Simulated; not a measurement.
# K2NbC2: a trial structure relaxed

The task: take a trial cell of K2NbC2 to zero force and stress.

Method: DFT PBE, scalar-relativistic, plane waves, PAW.

## (1) The system as given

It takes space group Immm (No. 71, orthorhombic). Conventional cell: a = 4.444 Å, b = 5.762 Å, c = 8.901 Å, α = 90.00°, β = 90.00°, γ = 90.00°. K (site symmetry mm2) is surrounded by 6 C at 3.09 to 3.13 Å and 4 Nb at 3.41 to 3.43 Å. Nb (site symmetry mmm) has 4 C at 2.76 Å in its first shell of neighbours. Around C (site symmetry m2m) lie 1 C at 2.47 Å and 2 Nb at 2.76 Å and 6 K at 3.09 to 3.13 Å.

Coordinates:

```cif
data_structure
_symmetry_space_group_name_H-M 'Immm'
_symmetry_Int_Tables_number 71
_cell_length_a 4.4435
_cell_length_b 5.7616
_cell_length_c 8.9013
_cell_angle_alpha 90.000
_cell_angle_beta 90.000
_cell_angle_gamma 90.000
_cell_volume 227.89
loop_
_atom_site_label
_atom_site_type_symbol
_atom_site_symmetry_multiplicity
_atom_site_Wyckoff_symbol
_atom_site_fract_x
_atom_site_fract_y
_atom_site_fract_z
_atom_site_occupancy
K1 K 4 i 0.50000 0.50000 0.79419 1
Nb1 Nb 2 b 0.50000 0.00000 0.00000 1
C1 C 4 g 0.00000 0.71473 0.00000 1
```

A structure generator made this guess: species swapped into a database cell of Er2GaCo2 (Immm, No. 71), with K on the Er sites, Nb on the Ga sites and C on the Co sites. The dimensions are guesses.

## (2) The guess as it stands, on a coarse mesh

The input, input.yaml:

```yaml
crystal:
  lattice:
    - [-2.2217608, 2.88079591, 4.45064218]
    - [2.2217608, -2.88079591, 4.45064218]
    - [2.2217608, 2.88079591, -4.45064218]
  atoms:
    - { symbol: K, position: [0.29419121, 0.29419121, 0.0] }
    - { symbol: K, position: [0.70580879, 0.70580879, 0.0] }
    - { symbol: Nb, position: [0.0, 0.5, 0.5] }
    - { symbol: C, position: [0.71472883, 0.0, 0.71472883] }
    - { symbol: C, position: [0.28527117, 0.0, 0.28527117] }
basis:
  ecutwfc: 420
kpoints:
  mp_grid: { grid: [6, 6, 6] }
hamiltonian:
  xc: pbe
scf:
  occupations: { method: gaussian, width: 0.1 }
  lower_state_search: "off"
output:
  forces: true
  stress: true
  eigenvalues: true
```

Started as:

```console
dft run input.yaml --threads 1 --pin off --max-ram 2560MiB --backend cpu --events-out ev --progress --plain --runs-dir out
```

The program printed, cut to the lines that bear on the results:

```text
[...]
SCF converged after 8 iterations
Free energy (F): -8118.949301 eV
[...]
E sigma→0 (E₀):  -8118.926787 eV
Entropy (-TS):   -0.045028 eV (-9.006 meV/atom)
Fermi energy:    6.067374 eV
[...]
--- Forces (eV/Å), atoms counted from 1 ---
  atom   1  K      0.00000000     0.00000000     0.29512606
  atom   2  K      0.00000000     0.00000000    -0.29512606
  atom   3  Nb     0.00000000     0.00000000     0.00000000
  atom   4  C      0.00000000     0.98630198     0.00000000
  atom   5  C      0.00000000    -0.98630198     0.00000000
[...]
--- Stress (GPa, compression-positive) ---
      -23.695093       0.000000       0.000000
        0.000000     -11.085978       0.000000
        0.000000       0.000000       5.251610
  P = ⅓ Tr σ = -9.8432 GPa (-98.432 kbar)
--- Band table (eV; the first three rows and the last of 46) ---
  k-point 0: bands = ["-49.5180", "-25.5607", "-25.5465", "-25.4410", "-23.6141", "-23.5417", "-7.3898", "-7.2042", "-7.1820", "-7.0568", "-7.0236", "-7.0147", "-3.1468", "-1.1857", "3.6058", "4.5304", "5.4272", "5.4357", "5.5639", "5.5939", "6.4160", "6.4652", "7.8276", "8.9458", "9.3537"]
[...]
```

Run time: 4.3 s. Hardware: 1 thread of Intel Xeon Platinum 8488C (Sapphire Rapids), shared host; peak memory 0.49 GiB.

Read-out: pressure -9.8 GPa, largest force 0.99 eV/Å, gap on this mesh none (metal). A cheap, loose relaxation comes first.

(Part 1 of 3 ends here.)
